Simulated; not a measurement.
# InH₃+ (doublet): PBE, r2SCAN, PBE0 over a scan of the distance In1–H3, def2-SVP, part 2 of 4

The steps go on from the part before.

### 14 r2SCAN, 1.473 Å

in.yaml

```yaml
crystal:
  periodic: [false, false, false]
  atoms:
    - {symbol: In, position_ang: [0.000000, -0.018916, -0.001115]}
    - {symbol: H, position_ang: [0.000000, 2.332923, -0.070103]}
    - {symbol: H, position_ang: [0.000000, -0.129710, -1.469942]}
    - {symbol: H, position_ang: [0.000000, -0.048462, 1.667007]}
basis:
  gaussian: {orbitals: def2-SVP}
total_charge: 1
magnetization: {spin_polarized: true, initial_magnetization: 1}
hamiltonian: {xc: {name: r2SCAN}}
output: {forces: true}
```

The run is started by

```console
$ dft run in.yaml --threads 1 --pin off --events-out ev --progress --plain --max-ram 2393MiB
```

The program printed:

```text
Functional definition: r2SCAN
  name "r2SCAN"
  cite "Furness, Kaplan, Ning, Perdew & Sun, J. Phys. Chem. Lett. 11, 8208 (2020) doi:10.1021/acs.jpclett.0c02405"
  cite "Furness, Kaplan, Ning, Perdew & Sun, J. Phys. Chem. Lett. 11, 9248 (2020) doi:10.1021/acs.jpclett.0c03077"
  parent r2scan
  parameter k0 = 0.174
  parameter k1 = 0.065
  parameter a1 = 4.9479
  exchange = r2scan_x(k0 = k0, k1 = k1, a1 = a1)
  correlation = r2scan_c
490 factors; their error is unknown
mean field evaluation 1: about -5212.4288 eV, gradient 9.0e0 eV
mean field evaluation 2: about -5213.0414 eV, gradient 4.3e0 eV
mean field evaluation 4: about -5213.2030 eV, gradient 1.6e-1 eV
mean field evaluation 8: about -5213.1971 eV, gradient 1.9e-2 eV
mean field evaluation 16: about -5213.1971 eV, gradient 2.5e-5 eV
mean field -5213.19714862 eV, -191.5814615800 hartree, gradient 2.5e-5 eV, S^2 0.751717; 0 other end points of the search recorded, 0 dependent functions left out
the calculation of the forces begins
reference -5213.19716378 eV, -191.5814621368 hartree; 12, 11 occupied and 29, 30 virtual orbitals, 490 factors
Total energy: -5213.19716378 eV, -191.5814621368 hartree
Atom 0 at     0.000000    -0.018916    -0.001115 Å, force     0.000000     0.403200     4.293526 eV/Å
Atom 1 at     0.000000     2.332923    -0.070103 Å, force    -0.000000    -0.121473     0.021452 eV/Å
Atom 2 at     0.000000    -0.129710    -1.469942 Å, force    -0.000000    -0.315818    -4.322435 eV/Å
Atom 3 at     0.000000    -0.048462     1.667007 Å, force    -0.000000     0.034091     0.007457 eV/Å
Dipole moment:     0.000000     0.183652    -0.025903 e Å
```

Run time: 1.3 s. Hardware: 1 thread of Intel Xeon 6975P-C, shared host.

From the report: ⟨S²⟩ of the determinant 0.752 (pure doublet: 0.75).

### 15 r2SCAN, 1.669 Å

in.yaml

```yaml
crystal:
  periodic: [false, false, false]
  atoms:
    - {symbol: In, position_ang: [0.000000, -0.018790, 0.000553]}
    - {symbol: H, position_ang: [0.000000, 2.333049, -0.068435]}
    - {symbol: H, position_ang: [0.000000, -0.144290, -1.663229]}
    - {symbol: H, position_ang: [0.000000, -0.048336, 1.668675]}
basis:
  gaussian: {orbitals: def2-SVP}
total_charge: 1
magnetization: {spin_polarized: true, initial_magnetization: 1}
hamiltonian: {xc: {name: r2SCAN}}
```

The command is unchanged.

The program printed, shortened:

```text
Functional definition: r2SCAN
  name "r2SCAN"
  cite "Furness, Kaplan, Ning, Perdew & Sun, J. Phys. Chem. Lett. 11, 8208 (2020) doi:10.1021/acs.jpclett.0c02405"
  cite "Furness, Kaplan, Ning, Perdew & Sun, J. Phys. Chem. Lett. 11, 9248 (2020) doi:10.1021/acs.jpclett.0c03077"
  parent r2scan
[...]
490 factors; their error is unknown
[...]
mean field -5213.57721829 eV, -191.5954288827 hartree, gradient 9.9e-6 eV, S^2 0.751840; 0 other end points of the search recorded, 0 dependent functions left out
reference -5213.57723315 eV, -191.5954294288 hartree; 12, 11 occupied and 29, 30 virtual orbitals, 490 factors
Total energy: -5213.57723315 eV, -191.5954294288 hartree
```

Run time: 1.2 s. Hardware: 1 thread of Intel Xeon 6975P-C, shared host.

From the report: ⟨S²⟩ of the determinant 0.752 (pure doublet: 0.75).

### 16 r2SCAN, 1.815 Å

in.yaml

```yaml
crystal:
  periodic: [false, false, false]
  atoms:
    - {symbol: In, position_ang: [0.000000, -0.018696, 0.001802]}
    - {symbol: H, position_ang: [0.000000, 2.333143, -0.067186]}
    - {symbol: H, position_ang: [0.000000, -0.155214, -1.808056]}
    - {symbol: H, position_ang: [0.000000, -0.048242, 1.669924]}
basis:
  gaussian: {orbitals: def2-SVP}
total_charge: 1
magnetization: {spin_polarized: true, initial_magnetization: 1}
hamiltonian: {xc: {name: r2SCAN}}
output: {forces: true}
```

Launched as before.

The program printed:

```text
Functional definition: r2SCAN
  name "r2SCAN"
  cite "Furness, Kaplan, Ning, Perdew & Sun, J. Phys. Chem. Lett. 11, 8208 (2020) doi:10.1021/acs.jpclett.0c02405"
  cite "Furness, Kaplan, Ning, Perdew & Sun, J. Phys. Chem. Lett. 11, 9248 (2020) doi:10.1021/acs.jpclett.0c03077"
  parent r2scan
  parameter k0 = 0.174
  parameter k1 = 0.065
  parameter a1 = 4.9479
  exchange = r2scan_x(k0 = k0, k1 = k1, a1 = a1)
  correlation = r2scan_c
490 factors; their error is unknown
mean field evaluation 1: about -5212.7637 eV, gradient 8.0e0 eV
mean field evaluation 2: about -5213.2558 eV, gradient 4.8e0 eV
mean field evaluation 4: about -5213.4684 eV, gradient 1.6e-1 eV
mean field evaluation 8: about -5213.4641 eV, gradient 3.4e-2 eV
mean field evaluation 16: about -5213.4641 eV, gradient 1.9e-5 eV
mean field -5213.46414864 eV, -191.5912736494 hartree, gradient 1.9e-5 eV, S^2 0.752103; 0 other end points of the search recorded, 0 dependent functions left out
the calculation of the forces begins
reference -5213.46416339 eV, -191.5912741916 hartree; 12, 11 occupied and 29, 30 virtual orbitals, 490 factors
Total energy: -5213.46416339 eV, -191.5912741916 hartree
Atom 0 at     0.000000    -0.018696     0.001802 Å, force    -0.000000     0.076809    -1.643756 eV/Å
Atom 1 at     0.000000     2.333143    -0.067186 Å, force    -0.000000    -0.166902    -0.011854 eV/Å
Atom 2 at     0.000000    -0.155214    -1.808056 Å, force     0.000000     0.114038     1.477281 eV/Å
Atom 3 at     0.000000    -0.048242     1.669924 Å, force     0.000000    -0.023945     0.178329 eV/Å
Dipole moment:     0.000000     0.180021     0.003516 e Å
```

It took 1.4 s on 1 thread of Intel Xeon 6975P-C, shared host.

From the report: ⟨S²⟩ of the determinant 0.752 (pure doublet: 0.75).

From 1.669 Å: +2.6 kcal/mol.

### 17 r2SCAN, 2.011 Å

in.yaml

```yaml
crystal:
  periodic: [false, false, false]
  atoms:
    - {symbol: In, position_ang: [0.000000, -0.018570, 0.003474]}
    - {symbol: H, position_ang: [0.000000, 2.333269, -0.065514]}
    - {symbol: H, position_ang: [0.000000, -0.169831, -2.001829]}
    - {symbol: H, position_ang: [0.000000, -0.048116, 1.671596]}
basis:
  gaussian: {orbitals: def2-SVP}
total_charge: 1
magnetization: {spin_polarized: true, initial_magnetization: 1}
hamiltonian: {xc: {name: r2SCAN}}
output: {forces: true}
```

Launched as before.

The program printed:

```text
Functional definition: r2SCAN
  name "r2SCAN"
  cite "Furness, Kaplan, Ning, Perdew & Sun, J. Phys. Chem. Lett. 11, 8208 (2020) doi:10.1021/acs.jpclett.0c02405"
  cite "Furness, Kaplan, Ning, Perdew & Sun, J. Phys. Chem. Lett. 11, 9248 (2020) doi:10.1021/acs.jpclett.0c03077"
  parent r2scan
  parameter k0 = 0.174
  parameter k1 = 0.065
  parameter a1 = 4.9479
  exchange = r2scan_x(k0 = k0, k1 = k1, a1 = a1)
  correlation = r2scan_c
490 factors; their error is unknown
mean field evaluation 1: about -5212.3777 eV, gradient 7.7e0 eV
mean field evaluation 2: about -5212.8109 eV, gradient 5.2e0 eV
mean field evaluation 4: about -5213.0656 eV, gradient 2.1e-1 eV
mean field evaluation 8: about -5213.0611 eV, gradient 7.9e-2 eV
mean field evaluation 16: about -5213.0612 eV, gradient 3.1e-4 eV
mean field -5213.06119831 eV, -191.5764654981 hartree, gradient 6.2e-5 eV, S^2 0.753429; 0 other end points of the search recorded, 0 dependent functions left out
the calculation of the forces begins
reference -5213.06121312 eV, -191.5764660424 hartree; 12, 11 occupied and 29, 30 virtual orbitals, 490 factors
Total energy: -5213.06121312 eV, -191.5764660424 hartree
Atom 0 at     0.000000    -0.018570     0.003474 Å, force    -0.000000     0.075104    -2.713424 eV/Å
Atom 1 at     0.000000     2.333269    -0.065514 Å, force     0.000000    -0.205524    -0.040121 eV/Å
Atom 2 at     0.000000    -0.169831    -2.001829 Å, force     0.000000     0.192452     2.460741 eV/Å
Atom 3 at     0.000000    -0.048116     1.671596 Å, force     0.000000    -0.062033     0.292803 eV/Å
Dipole moment:     0.000000     0.173842     0.004024 e Å
```

Run time: 1.4 s. Hardware: 1 thread of Intel Xeon 6975P-C, shared host.

From the report: ⟨S²⟩ of the determinant 0.753 (pure doublet: 0.75).

From 1.669 Å: +11.9 kcal/mol.

### 18 r2SCAN, 2.342 Å

in.yaml

```yaml
crystal:
  periodic: [false, false, false]
  atoms:
    - {symbol: In, position_ang: [0.000000, -0.018357, 0.006297]}
    - {symbol: H, position_ang: [0.000000, 2.333482, -0.062691]}
    - {symbol: H, position_ang: [0.000000, -0.194515, -2.329068]}
    - {symbol: H, position_ang: [0.000000, -0.047903, 1.674419]}
basis:
  gaussian: {orbitals: def2-SVP}
total_charge: 1
magnetization: {spin_polarized: true, initial_magnetization: 1}
hamiltonian: {xc: {name: r2SCAN}}
```

Same command.

The program printed, shortened:

```text
Functional definition: r2SCAN
  name "r2SCAN"
  cite "Furness, Kaplan, Ning, Perdew & Sun, J. Phys. Chem. Lett. 11, 8208 (2020) doi:10.1021/acs.jpclett.0c02405"
  cite "Furness, Kaplan, Ning, Perdew & Sun, J. Phys. Chem. Lett. 11, 9248 (2020) doi:10.1021/acs.jpclett.0c03077"
  parent r2scan
[...]
490 factors; their error is unknown
[...]
mean field -5212.19351318 eV, -191.5445786577 hartree, gradient 2.8e-5 eV, S^2 0.847368; 2 other end points of the search recorded, 0 dependent functions left out
reference -5212.19352855 eV, -191.5445792227 hartree; 12, 11 occupied and 29, 30 virtual orbitals, 490 factors
Total energy: -5212.19352855 eV, -191.5445792227 hartree
```

Run time: 1.6 s. Hardware: 1 thread of Intel Xeon 6975P-C, shared host.

From the report: ⟨S²⟩ of the determinant 0.847 (pure doublet: 0.75).

From 1.669 Å: +31.9 kcal/mol.

### 19 r2SCAN, 2.667 Å

in.yaml

```yaml
crystal:
  periodic: [false, false, false]
  atoms:
    - {symbol: In, position_ang: [0.000000, -0.018148, 0.009069]}
    - {symbol: H, position_ang: [0.000000, 2.333691, -0.059919]}
    - {symbol: H, position_ang: [0.000000, -0.218751, -2.650376]}
    - {symbol: H, position_ang: [0.000000, -0.047694, 1.677191]}
basis:
  gaussian: {orbitals: def2-SVP}
total_charge: 1
magnetization: {spin_polarized: true, initial_magnetization: 1}
hamiltonian: {xc: {name: r2SCAN}}
output: {forces: true}
```

Launched as before.

The program printed:

```text
Functional definition: r2SCAN
  name "r2SCAN"
  cite "Furness, Kaplan, Ning, Perdew & Sun, J. Phys. Chem. Lett. 11, 8208 (2020) doi:10.1021/acs.jpclett.0c02405"
  cite "Furness, Kaplan, Ning, Perdew & Sun, J. Phys. Chem. Lett. 11, 9248 (2020) doi:10.1021/acs.jpclett.0c03077"
  parent r2scan
  parameter k0 = 0.174
  parameter k1 = 0.065
  parameter a1 = 4.9479
  exchange = r2scan_x(k0 = k0, k1 = k1, a1 = a1)
  correlation = r2scan_c
490 factors; their error is unknown
mean field evaluation 1: about -5209.5957 eV, gradient 1.1e1 eV
mean field evaluation 2: about -5204.8175 eV, gradient 2.1e1 eV
mean field evaluation 4: about -5211.3443 eV, gradient 3.5e0 eV
mean field evaluation 8: about -5211.6079 eV, gradient 6.0e-2 eV
mean field evaluation 16: about -5211.6043 eV, gradient 6.6e-5 eV
mean field evaluation 32: about -5211.6043 eV, gradient 6.6e-5 eV
mean field -5211.60429027 eV, -191.5229251152 hartree, gradient 6.6e-5 eV, S^2 1.159919; 2 other end points of the search recorded, 0 dependent functions left out
the calculation of the forces begins
reference -5211.60430630 eV, -191.5229257043 hartree; 12, 11 occupied and 29, 30 virtual orbitals, 490 factors
Total energy: -5211.60430630 eV, -191.5229257043 hartree
Atom 0 at     0.000000    -0.018148     0.009069 Å, force    -0.000000     0.845387    -2.027025 eV/Å
Atom 1 at     0.000000     2.333691    -0.059919 Å, force     0.000000    -0.546103    -0.274210 eV/Å
Atom 2 at     0.000000    -0.218751    -2.650376 Å, force     0.000000     0.111226     1.344697 eV/Å
Atom 3 at     0.000000    -0.047694     1.677191 Å, force     0.000000    -0.410510     0.956538 eV/Å
Dipole moment:     0.000000     0.062114    -0.148700 e Å
```

It took 2.1 s on 1 thread of Intel Xeon 6975P-C, shared host.

From the report: ⟨S²⟩ of the determinant 1.160 (pure doublet: 0.75).

From 1.669 Å: +45.5 kcal/mol.

### 20 r2SCAN, 3.016 Å

in.yaml

```yaml
crystal:
  periodic: [false, false, false]
  atoms:
    - {symbol: In, position_ang: [0.000000, -0.017923, 0.012046]}
    - {symbol: H, position_ang: [0.000000, 2.333916, -0.056942]}
    - {symbol: H, position_ang: [0.000000, -0.244777, -2.995410]}
    - {symbol: H, position_ang: [0.000000, -0.047469, 1.680168]}
basis:
  gaussian: {orbitals: def2-SVP}
total_charge: 1
magnetization: {spin_polarized: true, initial_magnetization: 1}
hamiltonian: {xc: {name: r2SCAN}}
```

Launched as before.

The program printed, shortened:

```text
Functional definition: r2SCAN
  name "r2SCAN"
  cite "Furness, Kaplan, Ning, Perdew & Sun, J. Phys. Chem. Lett. 11, 8208 (2020) doi:10.1021/acs.jpclett.0c02405"
  cite "Furness, Kaplan, Ning, Perdew & Sun, J. Phys. Chem. Lett. 11, 9248 (2020) doi:10.1021/acs.jpclett.0c03077"
  parent r2scan
[...]
490 factors; their error is unknown
[...]
mean field -5211.24568563 eV, -191.5097466378 hartree, gradient 1.1e-5 eV, S^2 1.326947; 6 other end points of the search recorded, 0 dependent functions left out
reference -5211.24570235 eV, -191.5097472523 hartree; 12, 11 occupied and 29, 30 virtual orbitals, 490 factors
Total energy: -5211.24570235 eV, -191.5097472523 hartree
```

Wall time 3.7 s (1 thread of Intel Xeon 6975P-C, shared host).

From the report: ⟨S²⟩ of the determinant 1.327 (pure doublet: 0.75). The determinant is far from a pure spin state, so its energy mixes those of several spin states (harmless only where they are near-degenerate, as at dissociation).

From 1.669 Å: +53.8 kcal/mol.

### 21 r2SCAN, 3.685 Å

in.yaml

```yaml
crystal:
  periodic: [false, false, false]
  atoms:
    - {symbol: In, position_ang: [0.000000, -0.017493, 0.017752]}
    - {symbol: H, position_ang: [0.000000, 2.334346, -0.051236]}
    - {symbol: H, position_ang: [0.000000, -0.294667, -3.656809]}
    - {symbol: H, position_ang: [0.000000, -0.047039, 1.685874]}
basis:
  gaussian: {orbitals: def2-SVP}
total_charge: 1
magnetization: {spin_polarized: true, initial_magnetization: 1}
hamiltonian: {xc: {name: r2SCAN}}
```

Same command.

The program printed, shortened:

```text
Functional definition: r2SCAN
  name "r2SCAN"
  cite "Furness, Kaplan, Ning, Perdew & Sun, J. Phys. Chem. Lett. 11, 8208 (2020) doi:10.1021/acs.jpclett.0c02405"
  cite "Furness, Kaplan, Ning, Perdew & Sun, J. Phys. Chem. Lett. 11, 9248 (2020) doi:10.1021/acs.jpclett.0c03077"
  parent r2scan
[...]
490 factors; their error is unknown
[...]
mean field -5210.96877283 eV, -191.4995702798 hartree, gradient 6.9e-5 eV, S^2 1.478609; 6 other end points of the search recorded, 0 dependent functions left out
reference -5210.96879036 eV, -191.4995709243 hartree; 12, 11 occupied and 29, 30 virtual orbitals, 490 factors
Total energy: -5210.96879036 eV, -191.4995709243 hartree
```

Run time: 4 s. Hardware: 1 thread of Intel Xeon 6975P-C, shared host.

From the report: ⟨S²⟩ of the determinant 1.479 (pure doublet: 0.75). The determinant is far from a pure spin state, so its energy mixes those of several spin states (harmless only where they are near-degenerate, as at dissociation).

From 1.669 Å: +60.2 kcal/mol.

### 22 r2SCAN, 4.482 Å

in.yaml

```yaml
crystal:
  periodic: [false, false, false]
  atoms:
    - {symbol: In, position_ang: [0.000000, -0.016980, 0.024550]}
    - {symbol: H, position_ang: [0.000000, 2.334859, -0.044438]}
    - {symbol: H, position_ang: [0.000000, -0.354102, -4.444754]}
    - {symbol: H, position_ang: [0.000000, -0.046526, 1.692672]}
basis:
  gaussian: {orbitals: def2-SVP}
total_charge: 1
magnetization: {spin_polarized: true, initial_magnetization: 1}
hamiltonian: {xc: {name: r2SCAN}}
output: {forces: true}
```

The command is unchanged.

The program printed:

```text
Functional definition: r2SCAN
  name "r2SCAN"
  cite "Furness, Kaplan, Ning, Perdew & Sun, J. Phys. Chem. Lett. 11, 8208 (2020) doi:10.1021/acs.jpclett.0c02405"
  cite "Furness, Kaplan, Ning, Perdew & Sun, J. Phys. Chem. Lett. 11, 9248 (2020) doi:10.1021/acs.jpclett.0c03077"
  parent r2scan
  parameter k0 = 0.174
  parameter k1 = 0.065
  parameter a1 = 4.9479
  exchange = r2scan_x(k0 = k0, k1 = k1, a1 = a1)
  correlation = r2scan_c
490 factors; their error is unknown
mean field evaluation 1: about -5203.3924 eV, gradient 1.3e1 eV
mean field evaluation 2: about -5189.3241 eV, gradient 2.5e1 eV
mean field evaluation 4: about -5197.4108 eV, gradient 1.6e1 eV
mean field evaluation 8: about -5207.7966 eV, gradient 7.8e0 eV
mean field evaluation 16: about -5210.8555 eV, gradient 2.3e-2 eV
mean field evaluation 32: about -5210.8811 eV, gradient 8.3e-3 eV
mean field evaluation 64: about -5210.6019 eV, gradient 9.0e-2 eV
mean field -5210.88114783 eV, -191.4963501208 hartree, gradient 6.6e-5 eV, S^2 1.519577; 6 other end points of the search recorded, 0 dependent functions left out
the calculation of the forces begins
reference -5210.88116615 eV, -191.4963507940 hartree; 12, 11 occupied and 29, 30 virtual orbitals, 490 factors
Total energy: -5210.88116615 eV, -191.4963507940 hartree
Atom 0 at     0.000000    -0.016980     0.024550 Å, force    -0.000000     1.222393    -1.101721 eV/Å
Atom 1 at     0.000000     2.334859    -0.044438 Å, force     0.000000    -0.675137    -0.351647 eV/Å
Atom 2 at     0.000000    -0.354102    -4.444754 Å, force     0.000000     0.003210     0.052217 eV/Å
Atom 3 at     0.000000    -0.046526     1.692672 Å, force     0.000000    -0.550466     1.401151 eV/Å
Dipole moment:     0.000000     0.033418    -0.055112 e Å
```

It took 4.1 s on 1 thread of Intel Xeon 6975P-C, shared host.

From the report: ⟨S²⟩ of the determinant 1.520 (pure doublet: 0.75). The determinant is far from a pure spin state, so its energy mixes those of several spin states (harmless only where they are near-degenerate, as at dissociation).

From 1.669 Å: +62.2 kcal/mol.

### 23 r2SCAN, 5.757 Å

in.yaml

```yaml
crystal:
  periodic: [false, false, false]
  atoms:
    - {symbol: In, position_ang: [0.000000, -0.016160, 0.035424]}
    - {symbol: H, position_ang: [0.000000, 2.335679, -0.033564]}
    - {symbol: H, position_ang: [0.000000, -0.449183, -5.705267]}
    - {symbol: H, position_ang: [0.000000, -0.045706, 1.703546]}
basis:
  gaussian: {orbitals: def2-SVP}
total_charge: 1
magnetization: {spin_polarized: true, initial_magnetization: 1}
hamiltonian: {xc: {name: r2SCAN}}
```

Same command.

The program printed, shortened:

```text
Functional definition: r2SCAN
  name "r2SCAN"
  cite "Furness, Kaplan, Ning, Perdew & Sun, J. Phys. Chem. Lett. 11, 8208 (2020) doi:10.1021/acs.jpclett.0c02405"
  cite "Furness, Kaplan, Ning, Perdew & Sun, J. Phys. Chem. Lett. 11, 9248 (2020) doi:10.1021/acs.jpclett.0c03077"
  parent r2scan
[...]
490 factors; their error is unknown
[...]
mean field -5210.85513231 eV, -191.4953940679 hartree, gradient 4.2e-6 eV, S^2 1.522216; 8 other end points of the search recorded, 0 dependent functions left out
reference -5210.85515156 eV, -191.4953947753 hartree; 12, 11 occupied and 29, 30 virtual orbitals, 490 factors
Total energy: -5210.85515156 eV, -191.4953947753 hartree
```

It took 4.7 s on 1 thread of Intel Xeon 6975P-C, shared host.

From the report: ⟨S²⟩ of the determinant 1.522 (pure doublet: 0.75). The determinant is far from a pure spin state, so its energy mixes those of several spin states (harmless only where they are near-degenerate, as at dissociation).

From 1.669 Å: +62.8 kcal/mol.

(Continued in part 3 of 4.)
